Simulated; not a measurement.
# ThRhSi3 (ThSi3Rh-type): Hubbard U from linear response

Aim: compute U for the open shells of ThRhSi3 (ThSi3Rh-type) from the response of their occupations, under several protocols, and apply it.

Program: an electronic-structure code. Level of theory: DFT with U by linear response, scalar-relativistic, plane waves, PAW. These are calculated values, not measurements.

6 further runs of the same task are left out: 6 set aside as unsound or not needed.

### Step 1. The starting structure

Symmetry: I4mm, No. 107, tetragonal system. Conventional cell: a = 4.279 Å, b = 4.279 Å, c = 9.672 Å, α = 90.00°, β = 90.00°, γ = 90.00°. Rh (site symmetry 4mm) is surrounded by 5 Si at 2.38 Å. Si (site symmetry 4mm) is surrounded by 1 Rh at 2.38 Å and 4 Si at 2.56 Å and 4 Th at 3.15 Å. Si (site symmetry 2mm) is surrounded by 2 Rh at 2.38 Å and 2 Si at 2.56 Å and 4 Th at 3.13 to 3.33 Å. Around Th (site symmetry 4mm) lie 12 Si at 3.13 to 3.33 Å and 5 Rh at 3.34 to 3.38 Å.

Coordinates:

```cif
data_structure
_symmetry_space_group_name_H-M 'I4mm'
_symmetry_Int_Tables_number 107
_cell_length_a 4.2789
_cell_length_b 4.2789
_cell_length_c 9.6716
_cell_angle_alpha 90.000
_cell_angle_beta 90.000
_cell_angle_gamma 90.000
_cell_volume 177.08
loop_
_atom_site_label
_atom_site_type_symbol
_atom_site_symmetry_multiplicity
_atom_site_Wyckoff_symbol
_atom_site_fract_x
_atom_site_fract_y
_atom_site_fract_z
_atom_site_occupancy
Rh1 Rh 2 a 0.50000 0.50000 0.15537 1
Si1 Si 2 a 0.00000 0.00000 0.40970 1
Si2 Si 4 b 0.50000 0.00000 0.26423 1
Th1 Th 2 a 0.00000 0.00000 0.00046 1
```

An earlier run at PBE left this cell at 17.708 Å³/atom and 0.00 GPa (8×8×8 mesh), metallic.

All runs below keep this geometry.

### Step 2. PBE, one shot, started from U = 0, 2×2×2 q-mesh, all-electron orthogonalised atomic projectors

Contents of input.yaml:

```yaml
crystal:
  lattice:
    - [-2.1394409334, 2.1394409334, 4.8357838428]
    - [2.1394409334, -2.1394409334, 4.8357838428]
    - [2.1394409334, 2.1394409334, -4.8357838428]
  atoms:
    - { symbol: Rh, position: [0.6553715874, 0.6553715874, 0.0] }
    - { symbol: Si, position: [0.4096997738, 0.4096997738, 0.0] }
    - { symbol: Si, position: [0.2642347497, 0.7642347497, 0.5] }
    - { symbol: Si, position: [0.7642347497, 0.2642347497, 0.5] }
    - { symbol: Th, position: [1.000459149, 1.000459149, 0.0] }
basis:
  ecutwfc: 420
  ecutrho_ratio: 4
kpoints:
  mp_grid: { grid: [8, 8, 8] }
hamiltonian:
  xc: pbe
  hubbard:
    sites: [{ species: Th, l: f, u_eff: linear-response }]
    lr: { qmesh: [2, 2, 2] }
scf:
  occupations: { method: gaussian, width: 0.05 }
output:
  forces: true
  stress: true
  eigenvalues: true
  populations: true
  hubbard: { sites: [{ species: Th, l: f }] }
  dos: { projected: true, de: 0.02 }
  write_density: true
  write_potential: true
  elf: true
  volumetric_format: npy
```

The run is started by

```sh
> dft run input.yaml --threads 8 --pin off --max-ram 12288MiB --backend cpu --events-out ev --progress --plain --runs-dir out
```

Log:

```text
Warning: output.stress: scf.convergence.dr2_threshold = 1e-7 eV (the SCF's general default) is looser than the 5e-10 eV advised for a printed stress (1e-10 eV for each atom of the cell: 5). What an SCF threshold leaves in a stress goes as its square root, and in the free energy as the threshold itself, and one threshold admits the most on a small cell: of the crystals measured, under no hybrid functional and no lock of the moments, on runs that ended without the residual-converged pass, on stresses that held no estimate of that error, the worst erred by over 100 MPa in a component at 1e-7 eV an atom and by under 5 at 1e-10. Set scf.convergence.dr2_threshold to 5e-10 eV or tighter. The threshold is an SCF's pass mark: one that does not reach it within its budget of iterations ends unconverged, or closes short of it on a stop that the run arms, and scf.convergence.dr2_threshold's page says what that costs each kind of run
Warning: RAYON_NUM_THREADS=8 ignored (pool sized by the plan → 8); use --threads N
Rh: projections on atomic orbitals take those of the free atom [Ar 3d10] 4s2 4p6 4d8 5s1, of charge +0.00 (hamiltonian.pseudopotentials.projection_atoms); the dataset's partial waves leave at most 8.9e-6 of an orbital's norm unspanned inside its sphere
Si: projections on atomic orbitals take those of the free atom [Ne] 3s2 3p2, of charge +0.00 (hamiltonian.pseudopotentials.projection_atoms); the dataset's partial waves leave at most 6.1e-8 of an orbital's norm unspanned inside its sphere
Th: projections on atomic orbitals take those of the free atom [Xe 4f14 5d10] 5f0 6s2 6p6 6d2 7s2, of charge +0.00 (hamiltonian.pseudopotentials.projection_atoms); the dataset's partial waves leave at most 9.8e-5 of an orbital's norm unspanned inside its sphere
Engine: dft, aarch64-unknown-linux-gnu
Pseudopotentials: kind: paw
Pseudopotential: Rh, paw, valence charge 17, recommended cutoff 420 eV (normal), Rh.paw
Pseudopotential: Si, paw, valence charge 4, recommended cutoff 420 eV (normal), Si.paw
Pseudopotential: Th, paw, valence charge 12, recommended cutoff 420 eV (normal), Th.paw
Functional definition: PBE
  parameter kappa = 0.804
  parameter beta = 0.06672455060314922
  exchange = pbe_x(kappa = kappa, mu = beta*pi^2/3)
  correlation = pbe_c(beta = beta)
davidson cushion auto → on  (block headroom 5 < Hubbard manifold empty extent 7; pin scf.eigensolver.cushion to override)
LR-U cycle 1: input U_eff = [0.000] eV
Crystal: 5 atoms, lattice volume = 88.538 Å³
Basis set: ecut = 420 eV, 1737 PW (Γ), exchange–correlation on 80×80×80 points (8 copies of the dense FFT grid, shifted against one another)
Bands: 26, of which v1, the nominal top of the filled ones, is band 21 counted from 1 (20 counted from 0)
Symmetry: 8 space group operations
Space group: I4mm (ITA 107), of the structure as read, at distance tolerance 4.5e-5 Å
k-points: 59 of 512 (time reversal used)
Non-local potential: Rh, projectors of the file, l = 0: 3, l = 1: 2, l = 2: 2, l = 3: 1
Non-local potential: Si, projectors of the file, l = 0: 2, l = 1: 2, l = 2: 2
Non-local potential: Th, projectors of the file, l = 0: 3, l = 1: 2, l = 2: 2, l = 3: 3
PAW form: soft (Blöchl's): semilocal exchange-correlation on the pseudo side does not see the compensation charge
PAW one-centre angular grid: Rh, 590 points (default); XC on 64 Gauss nodes
PAW one-centre angular grid: Si, 110 points (default); XC on 64 Gauss nodes
PAW one-centre angular grid: Th, 590 points (default); XC on 64 Gauss nodes
Initial density: superposition of atomic densities (chi_scale 0.1, normalization cell, long waves kept (reshape's long-wave potential 0.00 eV rms))
Initial wavefunctions: pseudopotential atomic-orbital guess
Functional: x = pbe(κ = 0.804, μ = 0.2195149727645171), c = pbe(β = 0.06672455060314922)
SCF iter   1: F=—  HF=-21553.785644 eV  |F-HF|=—  |Δ(HF+E_count)|=         —  Δρ=1.85e-1  dr2=5.68e1  ethr=1.00e-1  ⟨swp⟩=3.5  Hψ=5186  notcnv=0
preconditioner: auto → Kerker (q_TF=auto, 2.400 Å⁻¹)  [metal: Δε(μ)=0.007 eV  Ē_g=7.953 eV  σ=0.050 eV  W_gap=0.08  n_scr=14 (ndim 8)  ℏωp=22.0 eV  f_vac=0.000  D(μ)=4.59/eV (n_scr^D=36)]
SCF iter   2: F=—  HF=-21549.772016 eV  |F-HF|=—  |Δ(HF+E_count)|=    4.01e0  Δρ=9.80e-2  dr2=1.23e1  ethr=1.00e-1  ⟨swp⟩=4.0  Hψ=4285  notcnv=0
SCF iter   3: F=—  HF=-21548.140974 eV  |F-HF|=—  |Δ(HF+E_count)|=    1.63e0  Δρ=3.05e-2  dr2=1.36e0  ethr=3.01e-2  ⟨swp⟩=2.5  Hψ=3474  notcnv=0
SCF iter   4: F=—  HF=-21548.139109 eV  |F-HF|=—  |Δ(HF+E_count)|=   1.86e-3  Δρ=1.67e-2  dr2=4.37e-1  ethr=3.31e-3  ⟨swp⟩=4.4  Hψ=4583  notcnv=0
SCF iter   5: F=—  HF=-21548.098210 eV  |F-HF|=—  |Δ(HF+E_count)|=   4.09e-2  Δρ=7.95e-3  dr2=1.23e-1  ethr=1.07e-3  ⟨swp⟩=2.1  Hψ=3430  notcnv=0
SCF iter   6: F=—  HF=-21548.089107 eV  |F-HF|=—  |Δ(HF+E_count)|=   9.10e-3  Δρ=3.62e-3  dr2=2.80e-2  ethr=2.99e-4  ⟨swp⟩=2.5  Hψ=3477  notcnv=0
SCF iter   7: F=—  HF=-21548.087513 eV  |F-HF|=—  |Δ(HF+E_count)|=   1.59e-3  Δρ=1.33e-3  dr2=4.08e-3  ethr=6.83e-5  ⟨swp⟩=3.9  Hψ=3921  notcnv=0
SCF iter   8: F=—  HF=-21548.087404 eV  |F-HF|=—  |Δ(HF+E_count)|=   1.09e-4  Δρ=8.38e-4  dr2=1.54e-3  ethr=9.94e-6  ⟨swp⟩=3.7  Hψ=3416  notcnv=0
iter 9 solved again at ethr=4.84e-8 eV; its pass at ethr=3.75e-6 eV (dr2=1.98e-5 eV) is discarded
SCF iter   9: F=—  HF=-21548.087268 eV  |F-HF|=—  |Δ(HF+E_count)|=   1.36e-4  Δρ=1.30e-4  dr2=9.50e-6  ethr=4.84e-8  ⟨swp⟩=4.9  Hψ=8655  notcnv=0
eigensolver tolerance schedule: the retry pair's looser diagonalisation over-reported the residual by 1.09 of it (diagonalisation noise at 1.12 of the residual, at the tolerance the schedule requests for it); recorded, not acted on — ethr = c·dr2/N_el stays at c = 1.0e-1
[... 7 lines left out ...]
SCF 1 converged in 16 iterations: F = -21548.087266 eV  dr2 = 1.60e-12
LR-U reference ψ shed before the perturbed-orbit SCFs — 0.04 GiB of wavefunction and exchange-operator storage released
NSCF: frozen V_eff on 59 k-points
NSCF: frozen V_eff on 300 k-points
DFPT response loops at q = (0, -0.5, 0) (fractional): preconditioner auto → Kerker (q_TF=auto, 2.400 Å⁻¹) (partly filled bands, converged f_vac=0.000); β = 1.00, the filter's whole step (`scf.mixing.beta` (0.50) is not read by the response loops under this deck's `scf.mixing.preconditioner`; to damp them name `kerker` or `kerker_dos`, under which they read `scf.mixing.beta`, and type it under 1.00, their step now; both keys bind the ground state too); Broyden in place of MSR1
NSCF: frozen V_eff on 190 k-points
DFPT response loops at q = (0, 0, -0.5) (fractional): mixed as the last ones told, above
NSCF: frozen V_eff on 59 k-points
DFPT response loops at q = (0, 0, 0) (fractional): mixed as the last ones told, above
NSCF: frozen V_eff on 118 k-points
DFPT response loops at q = (-0.5, -0.5, -0.5) (fractional): mixed as the last ones told, above
LR-U cycle 1: largest |computed − input| of the U and V asked for = 2.2761 eV
LR-U result after 1 cycle(s), on the 2×2×2 q mesh at shift [0, 0, 0]:
  orbit [4]: n₀ = 0.6822, χ₀ = -0.3626 eV⁻¹, χ = -0.1984 eV⁻¹, U = 2.276 eV (written back: yes)
  q = [0.0000, 0.0000, 0.0000], weight 0.1250: sites [4] shifted on 59 pairs of k-points with 26 bands, 5 passes, the loops' stops and last bands leave some 1.0e-4 eV⁻¹ in χ
  q = [0.0000, 0.0000, -0.5000], weight 0.2500: sites [4] shifted on 95 pairs of k-points with 26 bands, 5 passes, the loops' stops and last bands leave some 1.1e-4 eV⁻¹ in χ
  q = [0.0000, -0.5000, 0.0000], weight 0.5000: sites [4] shifted on 150 pairs of k-points with 26 bands, 5 passes, the loops' stops and last bands leave some 1.1e-4 eV⁻¹ in χ
  q = [-0.5000, -0.5000, -0.5000], weight 0.1250: sites [4] shifted on 59 pairs of k-points with 26 bands, 5 passes, the loops' stops and last bands leave some 1.7e-4 eV⁻¹ in χ
SCF iter   1: F=—  HF=-21552.839596 eV  |F-HF|=—  |Δ(HF+E_count)|=         —  Δρ=1.74e-1  dr2=4.77e1  ethr=3.10e-3  ⟨swp⟩=5.4  Hψ=6664  notcnv=0
preconditioner: auto → Kerker (q_TF=auto, 2.400 Å⁻¹)  [metal: Δε(μ)=0.013 eV  Ē_g=8.585 eV  σ=0.050 eV  W_gap=0.14  n_scr=14 (ndim 8)  ℏωp=22.0 eV  f_vac=0.000  D(μ)=3.71/eV (n_scr^D=32)]
SCF iter   2: F=—  HF=-21548.787263 eV  |F-HF|=—  |Δ(HF+E_count)|=    4.05e0  Δρ=8.90e-2  dr2=9.82e0  ethr=3.10e-3  ⟨swp⟩=4.5  Hψ=4766  notcnv=0  defer=57
SCF iter   3: F=—  HF=-21547.522471 eV  |F-HF|=—  |Δ(HF+E_count)|=    1.26e0  Δρ=2.33e-2  dr2=6.50e-1  ethr=3.10e-3  ⟨swp⟩=3.2  Hψ=3620  notcnv=0  defer=74
SCF iter   4: F=—  HF=-21547.474484 eV  |F-HF|=—  |Δ(HF+E_count)|=   4.80e-2  Δρ=1.07e-2  dr2=1.89e-1  ethr=1.59e-3  ⟨swp⟩=3.5  Hψ=3008  notcnv=0  defer=72
SCF iter   5: F=—  HF=-21547.453491 eV  |F-HF|=—  |Δ(HF+E_count)|=   2.10e-2  Δρ=4.73e-3  dr2=4.24e-2  ethr=4.60e-4  ⟨swp⟩=2.1  Hψ=1877  notcnv=0  defer=71
SCF iter   6: F=—  HF=-21547.448928 eV  |F-HF|=—  |Δ(HF+E_count)|=   4.56e-3  Δρ=1.33e-3  dr2=3.92e-3  ethr=1.03e-4  ⟨swp⟩=2.0  Hψ=1814  notcnv=0  defer=71
SCF iter   7: F=—  HF=-21547.448508 eV  |F-HF|=—  |Δ(HF+E_count)|=   4.19e-4  Δρ=2.70e-4  dr2=1.84e-4  ethr=9.56e-6  ⟨swp⟩=2.1  Hψ=1857  notcnv=0  defer=71
SCF iter   8: F=—  HF=-21547.448487 eV  |F-HF|=—  |Δ(HF+E_count)|=   2.10e-5  Δρ=1.10e-4  dr2=2.67e-5  ethr=4.49e-7  ⟨swp⟩=1.7  Hψ=1699  notcnv=0  defer=71
SCF iter   9: F=—  HF=-21547.448481 eV  |F-HF|=—  |Δ(HF+E_count)|=   5.79e-6  Δρ=2.45e-5  dr2=1.53e-6  ethr=6.52e-8  ⟨swp⟩=2.1  Hψ=1858  notcnv=0  defer=71
SCF iter  10: F=-21547.448481 eV  HF=-21547.448481 eV  |F-HF|=1.39e-8  |Δ(HF+E_count)|=   2.04e-7  Δρ=3.73e-6  dr2=1.75e-8  ethr=2.44e-10  ⟨swp⟩=15.6  Hψ=13164  notcnv=0
SCF 2 converged in 10 iterations: F = -21547.448481 eV  dr2 = 1.75e-8
SCF converged after 10 iterations
Free energy (F): -21547.448481 eV
Harris-Foulkes:  -21547.448481 eV  (|F-HF|=1.39e-8)
Internal energy: -21547.445052 eV  (E = F + TS)
E sigma→0 (E₀):  -21547.446767 eV
Entropy (-TS):   -0.003429 eV (-0.686 meV/atom)
Fermi energy:    14.621442 eV
--- Per-component energies (eV) ---
  E_band       = -142.319637
  E_kinetic    = 926.989864
  E_local      = -3049.888358  (includes V_loc(G=0)·N_el)
  E_nonlocal   = 584.915440
  E_hartree    = 1160.893728
  E_xc         = -781.714579
  E_vxc        = -603.576788  (∫ρ·V_xc dr)
  E_hubbard    = 0.546143  (on-site DFT+U / exact-exchange correction)
  E_vhub       = 0.524186  (the Hubbard potential's part of the band-sum identity)
  E_paw        = -17171.890671  (= ΣΔE_a)
  E_vpaw       = -323.079826  (= ΣTr[D̂ρ^β])
  E_aug_tail   = 0.000925  (compensation charges beyond the density's cutoff)
  E_ewald      = -3217.297545
  E_smearing   = -0.003429  (= −TS)
  E_closure    = 0.000000  (closes the sum)
  Σ components = -21547.448481   (vs F -21547.448481, Δ=0.00e0)
--- Forces (eV/Å), atoms counted from 1 ---
  atom   1  Rh     0.00000000     0.00000000    -0.02138746
  atom   2  Si    -0.00000000    -0.00000000    -0.05916071
  atom   3  Si    -0.00000000    -0.00000000     0.00282018
  atom   4  Si     0.00000000     0.00000000     0.00282018
  atom   5  Th     0.00000000     0.00000000     0.07495144
  max |Σ_I F_I| component: 4.36e-5 eV/Å
--- Stress (GPa, compression-positive) ---
        0.995408       0.000000      -0.000000
        0.000000       0.995408       0.000000
       -0.000000       0.000000       1.007769
  P = ⅓ Tr σ = 0.9995 GPa (9.995 kbar)
--- Band table (eV; the first three rows and the last of 59) ---
  k-point 0: bands = ["-64.3158", "-32.2678", "-32.2457", "-32.2457", "-25.6106", "-3.6571", "-3.4132", "-3.4132", "2.5118", "7.8480", "7.9395", "9.1914", "9.1914", "10.6113", "10.6138", "11.2752", "11.7200", "12.4863", "12.4863", "14.3191", "14.3191", "15.2810", "15.5422", "16.3058", "16.8627", "16.8627"]
  k-point 1: bands = ["-64.3158", "-32.2677", "-32.2460", "-32.2460", "-25.6080", "-3.6465", "-3.4781", "-3.4573", "2.8221", "7.3294", "7.8009", "8.9474", "9.4873", "10.9446", "11.2131", "11.2651", "11.5313", "12.5958", "12.6459", "13.0881", "14.0077", "15.4725", "15.9981", "16.5926", "16.7065", "16.7597"]
  k-point 2: bands = ["-64.3158", "-32.2674", "-32.2468", "-32.2467", "-25.6021", "-3.6396", "-3.5872", "-3.5612", "3.6145", "6.5049", "7.4468", "9.1008", "10.0028", "10.3623", "10.7657", "11.4002", "11.9329", "12.1588", "12.6150", "13.1079", "14.5565", "15.8048", "16.4955", "16.5315", "16.6547", "16.6724"]
  k-point 58: bands = ["-64.3162", "-32.2678", "-32.2456", "-32.2456", "-25.6094", "-3.8049", "-3.4201", "-3.4201", "3.5817", "6.3591", "7.5124", "9.7105", "9.7105", "9.7664", "11.3679", "11.7366", "11.7366", "11.8687", "13.7005", "14.6768", "14.6768", "15.5258", "15.7002", "16.0000", "16.5634", "16.8234"]
Occupation matrices written to <dir>
--- Löwdin populations: 5 sites ---
  site symbol       q [e]
     0     Rh     16.8438
     1     Si      4.0363
     2     Si      3.9605
     3     Si      3.9605
     4     Th     11.8649
  spilling = 0.008148 (of n_electrons = 41.000000)
--- Occupation matrices: 1 shell (run DFT+U table (all-electron-ortho-atomic); ε = 1.96e-4) ---
  Th4 f_5F: site group C4v (4mm)
  Th4 f_5F -      Tr n = 0.2496  λ = 0.020 0.020 0.040 0.041 0.041 0.043 0.045  [2× xz2 0.43 E(1.00) | z(x2-y2) 1.00 B1(1.00) | 2× x(x2-3y2) 0.43 E(1.00) | z3 1.00 A1(1.00) | xyz 1.00 B2(1.00)]
  Tr n, λ and their labels are of the run-group-symmetrised matrices; stabiliser: 16 of 16 elements of G0×{1,Θ} (closed), max defect 1.5e-16 at τ = 4.2e-5
```

Run time: 33 s. Hardware: 8 threads of Arm Neoverse V2, shared host; peak memory 1.2 GiB.

This gives: volume 17.708 Å³/atom, pressure 1.00 GPa, metallic.

U = χ0⁻¹ − χ⁻¹ is taken from the full response matrices; their on-site elements and the result:

| shell on atoms | occupation in the state that responds | χ0 (1/eV) | χ (1/eV) | U (eV) |
| --- | --- | --- | --- | --- |
| Th 5 | 0.68 | -0.363 | -0.198 | 2.28 |

The density of states, summed over windows 1 eV wide (Fermi level at zero):

| from | to | total | Rh 4d | Si 3p | Th 6d | Si 3s |
| --- | --- | --- | --- | --- | --- | --- |
| -7 | -6 | 0.85 | 0.13 | 0.17 | 0.07 | 0.39 |
| -6 | -5 | 2.20 | 0.66 | 1.08 | 0.16 | 0.08 |
| -5 | -4 | 3.82 | 1.86 | 1.36 | 0.31 | 0.08 |
| -4 | -3 | 4.72 | 2.75 | 1.13 | 0.45 | 0.14 |
| -3 | -2 | 3.80 | 1.57 | 1.30 | 0.53 | 0.13 |
| -2 | -1 | 2.57 | 0.68 | 0.93 | 0.54 | 0.16 |
| -1 | 0 | 1.76 | 0.34 | 0.65 | 0.36 | 0.13 |
| 0 | 1 | 1.95 | 0.21 | 0.54 | 0.54 | 0.14 |

Below -7 eV the file holds 3.5 more states, down to its end at -10 eV.

The projection uses the shells of the potentials' files: it has no valence p orbitals on Rh, so such weight is missing from the shares.

(Continued in part 2 of 4.)
